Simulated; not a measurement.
# As₂H (quartet): wB97M-V, B2PLYP, PBE-QIDH, RPA-PBE over a scan of the distance As1–As2, cc-pVDZ, part 3 of 3

Gaussian basis; cc-pVDZ, all electrons in the functionals, frozen cores in the correlation of double hybrids and RPA.

## 21. PBE-QIDH, 4.055 Å

The input, in.yaml:

```yaml
crystal:
  periodic: [false, false, false]
  atoms:
    - {symbol: As, position_ang: [0.000000, -0.535107, 1.324184]}
    - {symbol: As, position_ang: [0.000000, -0.457256, -2.730068]}
    - {symbol: H, position_ang: [0.000000, 0.992363, 1.405884]}
basis:
  gaussian: {orbitals: cc-pVDZ}
magnetization: {spin_polarized: true, initial_magnetization: 3}
hamiltonian: {xc: {name: PBE-QIDH}}
correlation: {electrons: outside_noble_gas}
```

Started as:

```bash
$ dft run in.yaml --threads 1 --pin off --events-out ev --progress --plain --max-ram 2393MiB
```

Standard output (excerpt; [...] marks lines left out):

```text
Functional definition: PBE-QIDH
  name "PBE-QIDH"
  cite "Brémond, Sancho-García, Pérez-Jiménez & Adamo, J. Chem. Phys. 141, 031101 (2014) doi:10.1063/1.4890314"
  cite "Perdew, Burke & Ernzerhof, Phys. Rev. Lett. 77, 3865 (1996) doi:10.1103/PhysRevLett.77.3865"
[...]
705 factors; integrals over basis functions are off by at most 1.3e-3 eV
[...]
mean field -121657.12235031 eV, -4470.8167842145 hartree, gradient 1.5e-6 eV, S^2 4.707760; 13 other end points of the search recorded, 0 dependent functions left out
28 core orbitals not correlated: weight in the atoms' cores, before any rotation towards them, 1.000 or more for the frozen orbitals, at most 0.000 for the correlated occupied ones
reference -121657.12235918 eV, -4470.8167845406 hartree; 7, 4 occupied and 24, 27 virtual orbitals, 705 factors
second order -4.01278319 eV of doubles, -0.00000000 eV of singles
Total energy: -121658.45995358 eV, -4470.8659402280 hartree
```

It took 1.8 min on 1 thread of AMD EPYC, shared host.

From the report: ⟨S²⟩ of the determinant 4.708 (pure quartet: 3.75). The determinant is far from a pure spin state, so its energy mixes those of several spin states (harmless only where they are near-degenerate, as at dissociation).

From 2.491 Å: +1.540 eV.

## 22. RPA-PBE, 1.952 Å

The input, in.yaml:

```yaml
crystal:
  periodic: [false, false, false]
  atoms:
    - {symbol: As, position_ang: [0.000000, -0.028819, 0.968754]}
    - {symbol: As, position_ang: [0.000000, 0.008657, -0.982886]}
    - {symbol: H, position_ang: [0.000000, 1.498651, 1.050454]}
basis:
  gaussian: {orbitals: cc-pVDZ}
magnetization: {spin_polarized: true, initial_magnetization: 3}
hamiltonian: {xc: {name: PBE}}
correlation: {method: rpa, electrons: outside_noble_gas}
```

The command is unchanged.

Standard output (excerpt; [...] marks lines left out):

```text
Functional definition: PBE
  name "PBE"
  cite "Perdew, Burke & Ernzerhof, Phys. Rev. Lett. 77, 3865 (1996) doi:10.1103/PhysRevLett.77.3865"
  parent pbe
[...]
701 factors; integrals over basis functions are off by at most 1.2e-3 eV
[...]
mean field -121674.22387511 eV, -4471.4452536592 hartree, gradient 4.5e-9 eV, S^2 3.754383; 8 other end points of the search recorded, 0 dependent functions left out
28 core orbitals not correlated: weight in the atoms' cores, before any rotation towards them, 0.998 or more for the frozen orbitals, at most 0.002 for the correlated occupied ones
reference -121601.23329468 eV, -4468.7628993032 hartree; 7, 4 occupied and 24, 27 virtual orbitals, 701 factors
Total energy: -121609.29477649 eV, -4469.0591532954 hartree
```

Run time: 40 s. Hardware: 1 thread of AMD EPYC, shared host.

From the report: ⟨S²⟩ of the determinant 3.754 (pure quartet: 3.75).

## 23. RPA-PBE, 2.278 Å

The input, in.yaml:

```yaml
crystal:
  periodic: [false, false, false]
  atoms:
    - {symbol: As, position_ang: [0.000000, -0.031927, 1.130635]}
    - {symbol: As, position_ang: [0.000000, 0.011808, -1.146945]}
    - {symbol: H, position_ang: [0.000000, 1.495543, 1.212335]}
basis:
  gaussian: {orbitals: cc-pVDZ}
magnetization: {spin_polarized: true, initial_magnetization: 3}
hamiltonian: {xc: {name: PBE}}
correlation: {method: rpa, electrons: outside_noble_gas}
```

The command is unchanged.

Standard output (excerpt; [...] marks lines left out):

```text
Functional definition: PBE
  name "PBE"
  cite "Perdew, Burke & Ernzerhof, Phys. Rev. Lett. 77, 3865 (1996) doi:10.1103/PhysRevLett.77.3865"
  parent pbe
[...]
702 factors; integrals over basis functions are off by at most 1.3e-3 eV
[...]
mean field -121676.81446928 eV, -4471.5404562388 hartree, gradient 5.9e-6 eV, S^2 3.754461; 4 other end points of the search recorded, 0 dependent functions left out
28 core orbitals not correlated: weight in the atoms' cores, before any rotation towards them, 0.999 or more for the frozen orbitals, at most 0.000 for the correlated occupied ones
reference -121603.98312572 eV, -4468.8639537301 hartree; 7, 4 occupied and 24, 27 virtual orbitals, 702 factors
Total energy: -121612.10447449 eV, -4469.1624077923 hartree
```

Wall time 13 s (1 thread of AMD EPYC, shared host).

From the report: ⟨S²⟩ of the determinant 3.754 (pure quartet: 3.75).

## 24. RPA-PBE, 2.491 Å

The input, in.yaml:

```yaml
crystal:
  periodic: [false, false, false]
  atoms:
    - {symbol: As, position_ang: [0.000000, -0.525099, 0.802993]}
    - {symbol: As, position_ang: [0.000000, -0.477272, -1.687686]}
    - {symbol: H, position_ang: [0.000000, 1.002371, 0.884693]}
basis:
  gaussian: {orbitals: cc-pVDZ}
magnetization: {spin_polarized: true, initial_magnetization: 3}
hamiltonian: {xc: {name: PBE}}
correlation: {method: rpa, electrons: outside_noble_gas}
```

The command is unchanged.

Standard output (excerpt; [...] marks lines left out):

```text
Functional definition: PBE
  name "PBE"
  cite "Perdew, Burke & Ernzerhof, Phys. Rev. Lett. 77, 3865 (1996) doi:10.1103/PhysRevLett.77.3865"
  parent pbe
[...]
702 factors; integrals over basis functions are off by at most 1.3e-3 eV
[...]
mean field -121677.15364127 eV, -4471.5529205799 hartree, gradient 7.1e-6 eV, S^2 3.755019; 1 other end points of the search recorded, 0 dependent functions left out
28 core orbitals not correlated: weight in the atoms' cores, before any rotation towards them, 0.999 or more for the frozen orbitals, at most 0.000 for the correlated occupied ones
reference -121604.32096593 eV, -4468.8763691286 hartree; 7, 4 occupied and 24, 27 virtual orbitals, 702 factors
Total energy: -121612.52865111 eV, -4469.1779959956 hartree
```

Wall time 9.6 s (1 thread of AMD EPYC, shared host).

From the report: ⟨S²⟩ of the determinant 3.755 (pure quartet: 3.75).

## 25. RPA-PBE, 2.797 Å

The input, in.yaml:

```yaml
crystal:
  periodic: [false, false, false]
  atoms:
    - {symbol: As, position_ang: [0.000000, -0.527056, 0.904928]}
    - {symbol: As, position_ang: [0.000000, -0.473357, -1.891556]}
    - {symbol: H, position_ang: [0.000000, 1.000414, 0.986628]}
basis:
  gaussian: {orbitals: cc-pVDZ}
magnetization: {spin_polarized: true, initial_magnetization: 3}
hamiltonian: {xc: {name: PBE}}
correlation: {method: rpa, electrons: outside_noble_gas}
```

Launched as before.

Standard output (excerpt; [...] marks lines left out):

```text
Functional definition: PBE
  name "PBE"
  cite "Perdew, Burke & Ernzerhof, Phys. Rev. Lett. 77, 3865 (1996) doi:10.1103/PhysRevLett.77.3865"
  parent pbe
[...]
703 factors; integrals over basis functions are off by at most 1.3e-3 eV
[...]
mean field -121676.95470384 eV, -4471.5456097638 hartree, gradient 4.0e-6 eV, S^2 3.757543; 1 other end points of the search recorded, 0 dependent functions left out
28 core orbitals not correlated: weight in the atoms' cores, before any rotation towards them, 0.999 or more for the frozen orbitals, at most 0.000 for the correlated occupied ones
reference -121604.04092487 eV, -4468.8660778095 hartree; 7, 4 occupied and 24, 27 virtual orbitals, 703 factors
Total energy: -121612.40872943 eV, -4469.1735889553 hartree
```

It took 8 s on 1 thread of AMD EPYC, shared host.

From the report: ⟨S²⟩ of the determinant 3.758 (pure quartet: 3.75).

From 2.491 Å: +0.120 eV.

## 26. RPA-PBE, 3.082 Å

The input, in.yaml:

```yaml
crystal:
  periodic: [false, false, false]
  atoms:
    - {symbol: As, position_ang: [0.000000, -0.528880, 0.999911]}
    - {symbol: As, position_ang: [0.000000, -0.469709, -2.081521]}
    - {symbol: H, position_ang: [0.000000, 0.998590, 1.081611]}
basis:
  gaussian: {orbitals: cc-pVDZ}
magnetization: {spin_polarized: true, initial_magnetization: 3}
hamiltonian: {xc: {name: PBE}}
correlation: {method: rpa, electrons: outside_noble_gas}
```

The command is unchanged.

Standard output (excerpt; [...] marks lines left out):

```text
Functional definition: PBE
  name "PBE"
  cite "Perdew, Burke & Ernzerhof, Phys. Rev. Lett. 77, 3865 (1996) doi:10.1103/PhysRevLett.77.3865"
  parent pbe
[...]
704 factors; integrals over basis functions are off by at most 1.3e-3 eV
[...]
mean field -121676.51900331 eV, -4471.5295980648 hartree, gradient 8.1e-6 eV, S^2 3.766386; 4 other end points of the search recorded, 0 dependent functions left out
28 core orbitals not correlated: weight in the atoms' cores, before any rotation towards them, 0.999 or more for the frozen orbitals, at most 0.000 for the correlated occupied ones
reference -121603.48551707 eV, -4468.8456669493 hartree; 7, 4 occupied and 24, 27 virtual orbitals, 704 factors
Total energy: -121612.03331276 eV, -4469.1597926471 hartree
```

Wall time 10 s (1 thread of AMD EPYC, shared host).

From the report: ⟨S²⟩ of the determinant 3.766 (pure quartet: 3.75).

From 2.491 Å: +0.495 eV.

## 27. RPA-PBE, 3.414 Å

The input, in.yaml:

```yaml
crystal:
  periodic: [false, false, false]
  atoms:
    - {symbol: As, position_ang: [0.000000, -0.531005, 1.110557]}
    - {symbol: As, position_ang: [0.000000, -0.465460, -2.302814]}
    - {symbol: H, position_ang: [0.000000, 0.996465, 1.192257]}
basis:
  gaussian: {orbitals: cc-pVDZ}
magnetization: {spin_polarized: true, initial_magnetization: 3}
hamiltonian: {xc: {name: PBE}}
correlation: {method: rpa, electrons: outside_noble_gas}
```

Launched as before.

Standard output (excerpt; [...] marks lines left out):

```text
Functional definition: PBE
  name "PBE"
  cite "Perdew, Burke & Ernzerhof, Phys. Rev. Lett. 77, 3865 (1996) doi:10.1103/PhysRevLett.77.3865"
  parent pbe
[...]
704 factors; integrals over basis functions are off by at most 1.3e-3 eV
[...]
mean field -121675.99211998 eV, -4471.5102354596 hartree, gradient 5.0e-6 eV, S^2 3.832130; 9 other end points of the search recorded, 0 dependent functions left out
28 core orbitals not correlated: weight in the atoms' cores, before any rotation towards them, 0.999 or more for the frozen orbitals, at most 0.000 for the correlated occupied ones
reference -121602.89929277 eV, -4468.8241236037 hartree; 7, 4 occupied and 24, 27 virtual orbitals, 704 factors
Total energy: -121611.57542986 eV, -4469.1429657610 hartree
```

Wall time 31 s (1 thread of AMD EPYC, shared host).

From the report: ⟨S²⟩ of the determinant 3.832 (pure quartet: 3.75).

From 2.491 Å: +0.953 eV.

## 28. RPA-PBE, 4.055 Å

The input, in.yaml:

```yaml
crystal:
  periodic: [false, false, false]
  atoms:
    - {symbol: As, position_ang: [0.000000, -0.535107, 1.324184]}
    - {symbol: As, position_ang: [0.000000, -0.457256, -2.730068]}
    - {symbol: H, position_ang: [0.000000, 0.992363, 1.405884]}
basis:
  gaussian: {orbitals: cc-pVDZ}
magnetization: {spin_polarized: true, initial_magnetization: 3}
hamiltonian: {xc: {name: PBE}}
correlation: {method: rpa, electrons: outside_noble_gas}
```

Same command.

Standard output (excerpt; [...] marks lines left out):

```text
Functional definition: PBE
  name "PBE"
  cite "Perdew, Burke & Ernzerhof, Phys. Rev. Lett. 77, 3865 (1996) doi:10.1103/PhysRevLett.77.3865"
  parent pbe
[...]
705 factors; integrals over basis functions are off by at most 1.3e-3 eV
[...]
mean field -121675.38129942 eV, -4471.4877882180 hartree, gradient 9.5e-6 eV, S^2 4.438326; 15 other end points of the search recorded, 0 dependent functions left out
28 core orbitals not correlated: weight in the atoms' cores, before any rotation towards them, 1.000 or more for the frozen orbitals, at most 0.000 for the correlated occupied ones
reference -121603.38809928 eV, -4468.8420869115 hartree; 7, 4 occupied and 24, 27 virtual orbitals, 705 factors
Total energy: -121611.14058162 eV, -4469.1269853829 hartree
```

Wall time 81 s (1 thread of AMD EPYC, shared host).

From the report: ⟨S²⟩ of the determinant 4.438 (pure quartet: 3.75). The determinant is far from a pure spin state, so its energy mixes those of several spin states (harmless only where they are near-degenerate, as at dissociation).

From 2.491 Å: +1.388 eV.

## 29. Against the wave-function levels

The yardstick is UCCSDT(Q), where the cluster series has nearly closed. It comes from earlier runs at the same points. Energies in eV, counted from 2.491 Å; blanks weren't run or aren't comparable.

| level | 1.952 Å | 2.278 Å | 2.491 Å | 2.797 Å | 3.082 Å | 3.414 Å | 4.055 Å |
| --- | --- | --- | --- | --- | --- | --- | --- |
| UCCSDT(Q) | 3.220 | 0.407 | 0.000 | 0.110 |  |  |  |
| wB97M-V | 2.803 | 0.273 | 0.000 | 0.314 | 0.852 | 1.289 |  |
| B2PLYP | 3.008 | 0.345 | 0.000 | 0.216 | 0.721 | 1.203 | 1.529 |
| PBE-QIDH | 2.840 | 0.275 | 0.000 | 0.315 | 0.879 | 1.274 | 1.540 |
| RPA-PBE | 3.234 | 0.424 | 0.000 | 0.120 | 0.495 | 0.953 | 1.388 |

Largest miss and mean time a point (UCCSDT(Q) took 66 s a point; shared hosts):

| level | largest miss (eV) | where | time a point |
| --- | --- | --- | --- |
| wB97M-V | -0.417 | 1.952 Å | 56 s |
| B2PLYP | -0.212 | 1.952 Å | 34 s |
| PBE-QIDH | -0.379 | 1.952 Å | 37 s |
| RPA-PBE | +0.017 | 2.278 Å | 28 s |

## 30. Summary of results

This closing draws on all 3 parts.

| quantity | value |
| --- | --- |
| span of the UCCSDT(Q) curve (points where it is known) | 3.220 eV |
| largest miss, wB97M-V | -0.417 eV (1.952 Å) |
| largest miss, B2PLYP | -0.212 eV (1.952 Å) |
| largest miss, PBE-QIDH | -0.379 eV (1.952 Å) |
| largest miss, RPA-PBE | +0.017 eV (2.278 Å) |

What this shows: Of the functionals, RPA-PBE keep the smallest largest miss at the points compared (at most 0.017 eV) and wB97M-V strays most (0.417 eV, at 1.952 Å). wB97M-V, B2PLYP, PBE-QIDH, RPA-PBE clearly break the spin symmetry at some points (⟨S²⟩ up to 0.96 above the pure value), so energy there is bought with a mixed spin. Functionals and the yardstick converge differently with the basis, so part of each miss in cc-pVDZ is the basis.
